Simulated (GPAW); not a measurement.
Input of a GPAW 26.7.0 run:

run.py

```python
from ase import Atoms
from ase.dft.bandgap import bandgap
from ase.io import write
from ase.units import GPa
from gpaw import GPAW, PW

atoms = Atoms(['Si', 'Mg'],
              cell=[[2.96656188, 0.0, 0.0],
                    [0.0, 2.96656188, 0.0],
                    [0.0, 0.0, 4.103427]],
              scaled_positions=[[0.5, 0.5, 0.5],
                                [0.0, 0.0, 0.0]],
              pbc=True)

calc = GPAW(mode=PW(800),
            xc='PBE',
            kpts={'size': (9, 9, 7), 'gamma': True},
            occupations={'name': 'fermi-dirac', 'width': 0.05},
            nbands=15,
            convergence={'density': 1e-05, 'energy': 1e-05},
            maxiter=150,
            txt='gpaw.txt')
atoms.calc = calc
energy = atoms.get_potential_energy()
forces = atoms.get_forces()
stress = atoms.get_stress()
calc.write('gs.gpw')
write('result.traj', atoms)
print(f'Energy: {energy:.6f} eV')
print('Forces (eV/A):')
print(forces.round(4))
print('Stress (GPa):', (stress / GPa).round(3))
print('Fermi level:', round(calc.get_fermi_level(), 4), 'eV')
print(f'Gap: {bandgap(calc)[0]:.4f} eV, direct: {bandgap(calc, direct=True)[0]:.4f} eV')
```

Potentials or basis: GPAW PAW data sets (gpaw-data 1.2.1), pw.

The run is started by

```bash
$ OMP_NUM_THREADS=1 python run.py
```

Problem. Predict the band gap on the k mesh.

Solution. None (metal or under the smearing width).

Problem. Predict the pressure.

Solution. -2.2 GPa.

Stress tensor (GPa, compression positive):
```
-0.64  0.00  0.00
 0.00 -0.64  0.00
 0.00  0.00 -5.20
```

Caveat: the density grid can change from cell to cell, which puts small steps into energies and stress.

Time and hardware: the PBE single point behind this (2 atoms in its input) took 17 s on one thread of Arm Neoverse V2. The host was shared with other jobs.
